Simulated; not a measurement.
# SnO2: from the listed structure to its properties, part 2 of 3

The task, for SnO2: find the equilibrium cell and compute bands, density of states and charges.

DFT PBEsol, scalar-relativistic, plane waves, PAW. The steps go on from the part before.

### Step 3. The relaxation

The input, input.yaml:

```yaml
crystal:
  lattice:
    - [4.73514617, 0.0, 0.0]
    - [0.0, 5.75091223, 0.0]
    - [0.0, 0.0, 5.24711425]
  atoms:
    - { symbol: Sn, position: [0.5, 0.66544775, 0.75] }
    - { symbol: Sn, position: [0.0, 0.83455225, 0.25] }
    - { symbol: Sn, position: [0.5, 0.33455225, 0.25] }
    - { symbol: Sn, position: [0.0, 0.16544775, 0.75] }
    - { symbol: O, position: [0.73030504, 0.60712347, 0.07860358] }
    - { symbol: O, position: [0.23030504, 0.89287653, 0.92139642] }
    - { symbol: O, position: [0.76969496, 0.89287653, 0.57860358] }
    - { symbol: O, position: [0.26969496, 0.60712347, 0.42139642] }
    - { symbol: O, position: [0.73030504, 0.39287653, 0.57860358] }
    - { symbol: O, position: [0.23030504, 0.10712347, 0.42139642] }
    - { symbol: O, position: [0.76969496, 0.10712347, 0.07860358] }
    - { symbol: O, position: [0.26969496, 0.39287653, 0.92139642] }
basis:
  ecutwfc: 420
kpoints:
  mp_grid: { grid: [6, 6, 6] }
hamiltonian:
  xc: pbesol
scf:
  occupations: { method: gaussian, width: 0.02 }
output:
  forces: true
  stress: true
  eigenvalues: true
relax:
  adjacent_minimum: "off"
  f_tol: 0.005
  max_steps: 80
  cell: { stress_tol: 0.05 }
```

Run with:

```
> dft run input.yaml --threads 4 --pin off --max-ram 10240MiB --backend cpu --events-out ev --progress --plain --runs-dir out
```

What it wrote:

```text
Warning: RAYON_NUM_THREADS=4 ignored (pool sized by the plan → 4); use --threads N
Engine: dft, aarch64-unknown-linux-gnu
Pseudopotentials: kind: paw
Pseudopotential: Sn, paw, valence charge 14, recommended cutoff 420 eV (normal), Sn.paw
Pseudopotential: O, paw, valence charge 6, recommended cutoff 420 eV (normal), O.paw
Functional definition: PBEsol
  exchange = pbesol_x
  correlation = pbesol_c
Crystal: 12 atoms, lattice volume = 142.886 Å³
Basis set: ecut = 420 eV, 2809 PW (Γ), exchange–correlation on 64×80×72 points (8 copies of the dense FFT grid, shifted against one another)
Bands: 64, of which v1, the nominal top of the filled ones, is band 52 counted from 1 (51 counted from 0)
Symmetry: 8 space group operations
Space group: Pbcn (ITA 60), of the structure as read, at distance tolerance 5.2e-5 Å
k-points: 64 of 216
Non-local potential: Sn, projectors of the file, l = 0: 2, l = 1: 2, l = 2: 2, l = 3: 2
Non-local potential: O, projectors of the file, l = 0: 2, l = 1: 2, l = 2: 1
PAW form: soft (Blöchl's): semilocal exchange-correlation on the pseudo side does not see the compensation charge
PAW frozen core: Sn, regenerated for the run's functional, and the local potential with it (the file was generated under x = pbe(κ = 0.804, μ = 0.2195149727645171), c = pbe(β = 0.06672455060314922))
PAW frozen core: O, regenerated for the run's functional, and the local potential with it (the file was generated under x = pbe(κ = 0.804, μ = 0.2195149727645171), c = pbe(β = 0.06672455060314922))
PAW one-centre angular grid: Sn, 590 points (default); XC on 64 Gauss nodes
PAW one-centre angular grid: O, 110 points (default); XC on 64 Gauss nodes
Initial density: superposition of atomic densities (neutral atoms: chi_scale 0, normalization atom), corrected by the library's trained network
Initial wavefunctions: pseudopotential atomic-orbital guess
Functional: x = pbesol(κ = 0.804, μ = 0.12345679012345678), c = pbesol(β = 0.046)
SCF iter   1: F=—  HF=-28286.048122 eV  |F-HF|=—  |Δ(HF+E_count)|=         —  Δρ=1.65e-2  dr2=3.07e-1  ethr=1.77e-3  ⟨swp⟩=6.4  Hψ=16667  notcnv=0  defer=31
preconditioner: auto → Resta (q_TF=auto, 2.588 Å⁻¹)  ε∞=3.7  [insulator: Δε(μ)=1.148 eV  Ē_g=19.401 eV  σ=0.020 eV  W_gap=1.00  n_scr=38 (ndim 8)  ℏωp=31.7 eV  f_vac=0.028  D(μ)=0.00/eV (n_scr^D=0)  ε∞_Penn≈3.7]
SCF iter   2: F=—  HF=-28285.962805 eV  |F-HF|=—  |Δ(HF+E_count)|=   8.53e-2  Δρ=2.67e-3  dr2=4.77e-3  ethr=2.96e-4  ⟨swp⟩=2.0  Hψ=6315  notcnv=0  defer=494
SCF iter   3: F=—  HF=-28285.962234 eV  |F-HF|=—  |Δ(HF+E_count)|=   5.71e-4  Δρ=1.22e-3  dr2=1.34e-3  ethr=4.58e-6  ⟨swp⟩=2.0  Hψ=7204  notcnv=0  defer=494
SCF iter   4: F=—  HF=-28285.962448 eV  |F-HF|=—  |Δ(HF+E_count)|=   2.14e-4  Δρ=4.60e-4  dr2=2.44e-4  ethr=1.29e-6  ⟨swp⟩=1.0  Hψ=3602  notcnv=0  defer=494
SCF iter   5: F=—  HF=-28285.962500 eV  |F-HF|=—  |Δ(HF+E_count)|=   5.17e-5  Δρ=7.41e-5  dr2=9.66e-6  ethr=2.35e-7  ⟨swp⟩=2.7  Hψ=7169  notcnv=0  defer=494
SCF iter   6: F=—  HF=-28285.962583 eV  |F-HF|=—  |Δ(HF+E_count)|=   8.30e-5  Δρ=1.18e-5  dr2=2.19e-7  ethr=9.29e-9  ⟨swp⟩=2.3  Hψ=6038  notcnv=0  defer=494
SCF iter   7: F=-28285.962583 eV  HF=-28285.962583 eV  |F-HF|=1.65e-9  |Δ(HF+E_count)|=   2.05e-7  Δρ=2.83e-6  dr2=1.28e-8  ethr=9.62e-11  ⟨swp⟩=11.7  Hψ=19596  notcnv=0
SCF 1 converged in 7 iterations: F = -28285.962583 eV  dr2 = 1.28e-8
relax step   1: F+E_penalty+E_count = -28285.96258271 eV  Δ(F+E_penalty+E_count) = +0.000e0 eV  max|allowed force component| = 5.376e-2 eV/Å  Δτ_max = 0.0000 Å  P = +0.611 GPa  Ω = 142.886 Å³  (7 SCF iters, dr2 threshold 1.00e-7 eV, accepted)
Crystal: 12 atoms, lattice volume = 143.136 Å³
Basis set: ecut = 420 eV, 2817 PW (Γ), exchange–correlation on 64×80×72 points (8 copies of the dense FFT grid, shifted against one another)
Initial density: handed on by an earlier stage of this run
Initial wavefunctions: those handed on with the density
iter 1 solved again at ethr=1.31e-6 eV; its pass at ethr=3.10e-3 eV (dr2=1.36e-3 eV) is discarded
SCF iter   1: F=—  HF=-28285.963848 eV  |F-HF|=—  |Δ(HF+E_count)|=         —  Δρ=1.68e-3  dr2=1.40e-3  ethr=1.31e-6  ⟨swp⟩=3.3  Hψ=15485  notcnv=0  defer=2
preconditioner: auto → Resta (q_TF=auto, 2.587 Å⁻¹)  ε∞=3.7  [insulator: Δε(μ)=1.254 eV  Ē_g=19.400 eV  σ=0.020 eV  W_gap=1.00  n_scr=38 (ndim 8)  ℏωp=31.7 eV  f_vac=0.025  D(μ)=0.00/eV (n_scr^D=0)  ε∞_Penn≈3.7]
SCF iter   2: F=—  HF=-28285.963513 eV  |F-HF|=—  |Δ(HF+E_count)|=   3.35e-4  Δρ=7.58e-4  dr2=2.52e-4  ethr=1.31e-6  ⟨swp⟩=3.0  Hψ=7988  notcnv=0
SCF iter   3: F=—  HF=-28285.963526 eV  |F-HF|=—  |Δ(HF+E_count)|=   1.31e-5  Δρ=2.27e-4  dr2=3.75e-5  ethr=2.43e-7  ⟨swp⟩=2.0  Hψ=7424  notcnv=0
SCF iter   4: F=—  HF=-28285.963521 eV  |F-HF|=—  |Δ(HF+E_count)|=   5.29e-6  Δρ=3.84e-5  dr2=2.16e-6  ethr=3.61e-8  ⟨swp⟩=2.0  Hψ=5418  notcnv=0
SCF iter   5: F=-28285.963521 eV  HF=-28285.963521 eV  |F-HF|=4.35e-8  |Δ(HF+E_count)|=   1.71e-8  Δρ=1.14e-5  dr2=1.18e-7  ethr=1.01e-9  ⟨swp⟩=8.5  Hψ=17981  notcnv=0
SCF 2 converged in 5 iterations: F = -28285.963521 eV  dr2 = 1.18e-7
relax step   2: F+E_penalty+E_count = -28285.96352092 eV  Δ(F+E_penalty+E_count) = -9.382e-4 eV  max|allowed force component| = 1.074e-2 eV/Å  Δτ_max = 0.0077 Å  P = +0.072 GPa  Ω = 143.136 Å³  energy of the carried Pulay correction = -1.416e-3 eV  (5 SCF iters, dr2 threshold 1.05e-6 eV, accepted)
Crystal: 12 atoms, lattice volume = 143.192 Å³
Basis set: ecut = 420 eV, 2825 PW (Γ), exchange–correlation on 64×80×72 points (8 copies of the dense FFT grid, shifted against one another)
iter 1 solved again at ethr=1.44e-7 eV; its pass at ethr=3.10e-3 eV (dr2=1.50e-4 eV) is discarded
SCF iter   1: F=—  HF=-28285.963424 eV  |F-HF|=—  |Δ(HF+E_count)|=         —  Δρ=6.34e-4  dr2=1.79e-4  ethr=1.44e-7  ⟨swp⟩=3.9  Hψ=17178  notcnv=0  defer=4
preconditioner: auto → Resta (q_TF=auto, 2.587 Å⁻¹)  ε∞=3.7  [insulator: Δε(μ)=1.257 eV  Ē_g=19.396 eV  σ=0.020 eV  W_gap=1.00  n_scr=38 (ndim 8)  ℏωp=31.6 eV  f_vac=0.025  D(μ)=0.00/eV (n_scr^D=0)  ε∞_Penn≈3.7]
SCF iter   2: F=—  HF=-28285.963396 eV  |F-HF|=—  |Δ(HF+E_count)|=   2.85e-5  Δρ=3.10e-4  dr2=4.79e-5  ethr=1.44e-7  ⟨swp⟩=2.6  Hψ=5963  notcnv=0
SCF iter   3: F=—  HF=-28285.963446 eV  |F-HF|=—  |Δ(HF+E_count)|=   5.02e-5  Δρ=8.35e-5  dr2=7.47e-6  ethr=4.61e-8  ⟨swp⟩=2.3  Hψ=6198  notcnv=0
SCF iter   4: F=—  HF=-28285.963445 eV  |F-HF|=—  |Δ(HF+E_count)|=   1.50e-6  Δρ=1.98e-5  dr2=2.98e-7  ethr=7.18e-9  ⟨swp⟩=2.0  Hψ=5525  notcnv=0
SCF iter   5: F=-28285.963445 eV  HF=-28285.963445 eV  |F-HF|=8.13e-9  |Δ(HF+E_count)|=   1.02e-7  Δρ=3.57e-6  dr2=9.45e-9  ethr=1.47e-10  ⟨swp⟩=8.9  Hψ=17252  notcnv=0
SCF 3 converged in 5 iterations: F = -28285.963445 eV  dr2 = 9.45e-9
relax step   3: F+E_penalty+E_count = -28285.96344462 eV  Δ(F+E_penalty+E_count) = +7.630e-5 eV  max|allowed force component| = 7.701e-3 eV/Å  Δτ_max = 0.0032 Å  P = -0.067 GPa  Ω = 143.192 Å³  energy of the carried Pulay correction = -1.737e-3 eV  (5 SCF iters, dr2 threshold 1.52e-7 eV, accepted)
Crystal: 12 atoms, lattice volume = 143.154 Å³
iter 1 solved again at ethr=8.52e-9 eV; its pass at ethr=3.10e-3 eV (dr2=8.86e-6 eV) is discarded
SCF iter   1: F=—  HF=-28285.963651 eV  |F-HF|=—  |Δ(HF+E_count)|=         —  Δρ=1.28e-4  dr2=1.03e-5  ethr=8.52e-9  ⟨swp⟩=3.7  Hψ=16968  notcnv=0
preconditioner: auto → Resta (q_TF=auto, 2.587 Å⁻¹)  ε∞=3.7  [insulator: Δε(μ)=1.262 eV  Ē_g=19.399 eV  σ=0.020 eV  W_gap=1.00  n_scr=38 (ndim 8)  ℏωp=31.6 eV  f_vac=0.025  D(μ)=0.00/eV (n_scr^D=0)  ε∞_Penn≈3.7]
SCF iter   2: F=—  HF=-28285.963704 eV  |F-HF|=—  |Δ(HF+E_count)|=   5.22e-5  Δρ=5.80e-5  dr2=1.97e-6  ethr=8.52e-9  ⟨swp⟩=3.0  Hψ=7501  notcnv=0
SCF iter   3: F=—  HF=-28285.963703 eV  |F-HF|=—  |Δ(HF+E_count)|=   4.16e-7  Δρ=1.70e-5  dr2=3.07e-7  ethr=1.89e-9  ⟨swp⟩=2.0  Hψ=7424  notcnv=0
SCF iter   4: F=-28285.963703 eV  HF=-28285.963703 eV  |F-HF|=4.11e-10  |Δ(HF+E_count)|=   4.86e-8  Δρ=3.76e-6  dr2=2.06e-8  ethr=3.67e-11  ⟨swp⟩=7.6  Hψ=20113  notcnv=0
SCF 4 converged in 4 iterations: F = -28285.963703 eV  dr2 = 2.06e-8
relax step   4: F+E_penalty+E_count = -28285.96370309 eV  Δ(F+E_penalty+E_count) = -2.585e-4 eV  max|allowed force component| = 2.178e-3 eV/Å  Δτ_max = 0.0005 Å  P = -0.005 GPa  Ω = 143.154 Å³  energy of the carried Pulay correction = -1.519e-3 eV  (4 SCF iters, dr2 threshold 3.82e-8 eV, accepted)
Initial wavefunctions: pseudopotential atomic-orbital guess (no wavefunctions were taken with the density)
iter 1 solved again at ethr=9.37e-8 eV; its pass at ethr=3.10e-3 eV (dr2=9.74e-5 eV) is discarded
SCF iter   1: F=—  HF=-28285.965229 eV  |F-HF|=—  |Δ(HF+E_count)|=         —  Δρ=3.31e-5  dr2=1.13e-7  ethr=9.37e-8  ⟨swp⟩=3.6  Hψ=29198  notcnv=0
SCF iter   2: F=—  HF=-28285.965288 eV  |F-HF|=—  |Δ(HF+E_count)|=   5.86e-5  Δρ=1.66e-5  dr2=2.91e-8  ethr=1.08e-10  ⟨swp⟩=3.0  Hψ=8145  notcnv=0
SCF iter   3: F=—  HF=-28285.965289 eV  |F-HF|=—  |Δ(HF+E_count)|=   1.40e-6  Δρ=1.73e-6  dr2=2.33e-9  ethr=2.80e-11  ⟨swp⟩=2.0  Hψ=5687  notcnv=0
SCF iter   4: F=—  HF=-28285.965289 eV  |F-HF|=—  |Δ(HF+E_count)|=   1.95e-9  Δρ=8.05e-7  dr2=6.87e-10  ethr=2.24e-12  ⟨swp⟩=2.0  Hψ=6016  notcnv=0
SCF iter   5: F=-28285.965289 eV  HF=-28285.965289 eV  |F-HF|=2.98e-10  |Δ(HF+E_count)|=  3.64e-10  Δρ=3.21e-7  dr2=7.58e-11  ethr=1.00e-12  ⟨swp⟩=4.1  Hψ=15718  notcnv=0
SCF 5 converged in 5 iterations: F = -28285.965289 eV  dr2 = 7.58e-11
relax step   5: F+E_penalty+E_count = -28285.96528947 eV  Δ(F+E_penalty+E_count) = -1.586e-3 eV  max|allowed force component| = 2.228e-3 eV/Å  Δτ_max = 0.0000 Å  P = +0.011 GPa  Ω = 143.154 Å³  stress off target by 3.03e-2 GPa  SCF on the basis re-selected at this cell (its energy is not comparable with the rows above)  (5 SCF iters)
basis re-selected at this cell: Δ(F+E_penalty+E_count) = -1.586e-3 eV, ΔP = +0.016 GPa vs the last step (what re-selecting the basis moved, of the pressure what is left beyond the Pulay correction that the steps carried, after the strain that the cell walked since its last selection, with what the two solves' SCF thresholds leave and, on support functions, any second-order correction that the steps lacked; it is no measure of the basis error at this ecutwfc). This SCF's stress stands 3.03e-2 GPa from its target on what of the cell is left free (relax.cell.stress_tol is 5.00e-2 GPa) and its largest allowed force component is 2.23e-3 eV/Å (relax.f_tol is 5.00e-3 eV/Å): within both
SCF converged after 5 iterations
Free energy (F): -28285.965289 eV
Harris-Foulkes:  -28285.965289 eV  (|F-HF|=2.98e-10)
Internal energy: -28285.965289 eV  (E = F + TS)
E sigma→0 (E₀):  -28285.965289 eV
Fermi energy:    9.703968 eV
--- Per-component energies (eV) ---
  E_band       = -236.751930
  E_kinetic    = 2158.852227
  E_local      = -5584.264889  (includes V_loc(G=0)·N_el)
  E_nonlocal   = 277.873399
  E_hartree    = 2905.155022
  E_xc         = -2087.469677
  E_vxc        = -1123.563937  (∫ρ·V_xc dr)
  E_paw        = -17525.926395  (= ΣΔE_a)
  E_vpaw       = -1775.978233  (= ΣTr[D̂ρ^β])
  E_aug_tail   = 0.019692  (compensation charges beyond the density's cutoff)
  E_ewald      = -8431.626331
  E_core_change = 1.421662  (= ΣΔE_core)
  E_smearing   = -0.000000  (= −TS)
  E_closure    = 0.000000  (closes the sum)
  Σ components = -28285.965289   (vs F -28285.965289, Δ=0.00e0)
--- Forces (eV/Å), atoms counted from 1 ---
  atom   1  Sn     0.00000000     0.00222785     0.00000000
  atom   2  Sn     0.00000000    -0.00222785    -0.00000000
  atom   3  Sn    -0.00000000    -0.00222785     0.00000000
  atom   4  Sn     0.00000000     0.00222785    -0.00000000
  atom   5  O     -0.00051850     0.00123763    -0.00153100
  atom   6  O     -0.00051850    -0.00123763     0.00153100
  atom   7  O      0.00051850    -0.00123763    -0.00153100
  atom   8  O      0.00051850     0.00123763     0.00153100
  atom   9  O     -0.00051850    -0.00123763    -0.00153100
  atom  10  O     -0.00051850     0.00123763     0.00153100
  atom  11  O      0.00051850     0.00123763    -0.00153100
  atom  12  O      0.00051850    -0.00123763     0.00153100
  max |Σ_I F_I| component: 3.04e-18 eV/Å
--- Stress (GPa, compression-positive) ---
        0.030277       0.000000       0.000000
        0.000000       0.017789       0.000000
        0.000000       0.000000      -0.016052
  P = ⅓ Tr σ = 0.0107 GPa (0.107 kbar)
--- Band table (eV; the first three rows and the last of 64) ---
  k-point 0: bands = ["-11.5072", "-11.3744", "-11.2908", "-10.9977", "-10.8716", "-10.7126", "-10.6094", "-10.5954", "-10.5580", "-10.5154", "-10.4973", "-10.4915", "-10.4597", "-10.4532", "-10.4189", "-10.4080", "-10.4014", "-10.3964", "-10.3869", "-10.3682", "-9.5219", "-7.8405", "-7.5915", "-7.5020", "-7.2200", "-6.0871", "-6.0286", "-5.8527", "1.2765", "2.2638", "2.4398", "3.9710", "4.3691", "4.6742", "4.9379", "6.1349", "6.1458", "6.2156", "6.3375", "6.9014", "7.0656", "7.0725", "7.6755", "7.7027", "7.9644", "8.1968", "8.4674", "8.4916", "8.4974", "8.9162", "8.9654", "9.0730", "10.3346", "15.1484", "15.2056", "15.7372", "15.9512", "16.8229", "17.5841", "19.0026", "19.0577", "19.1816", "19.7546", "20.2267"]
  k-point 1: bands = ["-11.4614", "-11.4169", "-11.3678", "-10.8908", "-10.8020", "-10.7056", "-10.6826", "-10.6016", "-10.5594", "-10.5154", "-10.5001", "-10.4896", "-10.4829", "-10.4599", "-10.4418", "-10.4040", "-10.3883", "-10.3858", "-10.3851", "-10.3733", "-9.4381", "-7.9953", "-7.5391", "-7.4438", "-7.3078", "-6.0309", "-5.9953", "-5.9379", "1.3315", "2.2889", "2.4948", "4.1186", "4.5811", "4.7418", "4.8511", "5.5014", "5.8896", "6.1156", "6.5439", "6.8549", "6.9223", "7.6198", "7.6334", "7.7595", "7.9231", "8.1161", "8.3760", "8.4709", "8.4742", "8.9140", "8.9685", "8.9827", "11.0134", "15.0214", "15.1396", "15.7773", "16.1389", "16.8386", "17.1536", "18.3620", "19.0576", "19.3182", "19.6496", "20.2630"]
  k-point 2: bands = ["-11.4814", "-11.4634", "-11.3286", "-10.8857", "-10.7220", "-10.6852", "-10.6710", "-10.6232", "-10.5626", "-10.5283", "-10.5116", "-10.5064", "-10.4678", "-10.4616", "-10.4611", "-10.4161", "-10.3889", "-10.3858", "-10.3806", "-10.3750", "-9.1915", "-8.3726", "-7.6007", "-7.4782", "-7.0717", "-6.2027", "-5.9378", "-5.9306", "1.4869", "1.9990", "3.1616", "4.3226", "4.6508", "4.8969", "5.0750", "5.1696", "5.3909", "5.4452", "5.9604", "7.1018", "7.1384", "7.2388", "7.8856", "7.9685", "8.0496", "8.1764", "8.3636", "8.4019", "8.6313", "8.9097", "8.9219", "8.9584", "12.2245", "14.4082", "15.1134", "15.4072", "16.6717", "17.0626", "17.1183", "17.3777", "18.2821", "19.4263", "20.0799", "20.3510"]
  k-point 63: bands = ["-11.3171", "-11.3171", "-11.3171", "-11.3171", "-10.7454", "-10.7454", "-10.7454", "-10.7454", "-10.5406", "-10.5406", "-10.5406", "-10.5406", "-10.4199", "-10.4199", "-10.4199", "-10.4199", "-10.3859", "-10.3859", "-10.3859", "-10.3859", "-7.7811", "-7.7811", "-7.7811", "-7.7811", "-6.7334", "-6.7334", "-6.7334", "-6.7334", "2.9158", "2.9158", "2.9158", "2.9158", "5.1682", "5.1682", "5.1682", "5.1682", "5.8345", "5.8345", "5.8345", "5.8345", "7.5183", "7.5183", "7.5183", "7.5183", "8.0310", "8.0310", "8.0310", "8.0310", "8.7201", "8.7201", "8.7201", "8.7201", "14.4008", "14.4008", "14.4008", "14.4008", "17.5904", "17.5904", "17.5904", "17.5904", "19.8524", "19.8524", "19.8524", "19.8524"]
--- Relaxed structure (4 steps of the walk, 4 accepted, 1 SCFs on fresh bases) ---
  F+E_penalty+E_count = -28285.96528947 eV   max|allowed force component| = 2.228e-3 eV/Å   (the final SCF, on the basis selected at the relaxed cell)
  cell:  # Å, volume = 143.1541 Å³
    - [4.741879381024942, 0.0, 0.0]
    - [0.0, 5.751257657525412, 0.0]
    - [0.0, 0.0, 5.249167603402351]
  atoms:
    - { symbol: Sn, position: [0.5, 0.6663515703292479, 0.75] }
    - { symbol: Sn, position: [-2.289691032886329e-20, 0.8336484296707525, 0.25] }
    - { symbol: Sn, position: [0.5, 0.3336484296707524, 0.25] }
    - { symbol: Sn, position: [-2.289691032886329e-20, 0.16635157032924766, 0.75] }
    - { symbol: O, position: [0.7309226463650065, 0.6055611817604298, 0.07774305095974182] }
    - { symbol: O, position: [0.23092264636500665, 0.8944388182395704, 0.9222569490402582] }
    - { symbol: O, position: [0.7690773536349934, 0.8944388182395704, 0.5777430509597419] }
    - { symbol: O, position: [0.2690773536349933, 0.6055611817604298, 0.4222569490402582] }
    - { symbol: O, position: [0.7309226463650065, 0.3944388182395703, 0.5777430509597419] }
    - { symbol: O, position: [0.23092264636500665, 0.10556118176042982, 0.4222569490402582] }
    - { symbol: O, position: [0.7690773536349934, 0.10556118176042982, 0.07774305095974182] }
    - { symbol: O, position: [0.2690773536349933, 0.3944388182395703, 0.9222569490402582] }
```

Run time: 52 s. Hardware: 4 threads of Arm Neoverse V1, shared host; peak memory 0.81 GiB.

The steps of the relaxation:

| step | energy from step 1 (eV/cell) | largest force component (eV/Å) | pressure (GPa) | volume (Å³) |
| --- | --- | --- | --- | --- |
| 1 | 0.0000 | 0.0538 | 0.61 | 142.89 |
| 2 | -0.0009 | 0.0107 | 0.07 | 143.14 |
| 3 | -0.0009 | 0.0077 | -0.07 | 143.19 |
| 4 | -0.0011 | 0.0022 | -0.01 | 143.15 |
| 5 | -0.0027 | 0.0022 | 0.01 | 143.15 |

Step 1 is the start. Step 5 repeats the geometry before it on a plane-wave basis chosen anew for that cell, so its energy need not be comparable with the rows above.

|  | before | after | change |
| --- | --- | --- | --- |
| a (Å) | 4.735 | 4.742 | +0.1 % |
| b (Å) | 5.751 | 5.751 | 0.0 % |
| c (Å) | 5.247 | 5.249 | 0.0 % |
| volume (Å³/atom) | 11.91 | 11.93 | +0.2 % |
| shortest distance (Å) | 2.037 | 2.041 | +0.2 % |
| space group (0.01 Å) | Pbcn | Pbcn | same |

The run keeps the 8 symmetry operations of the start, so it could not have lowered the symmetry.

[end of part 2 of 3]
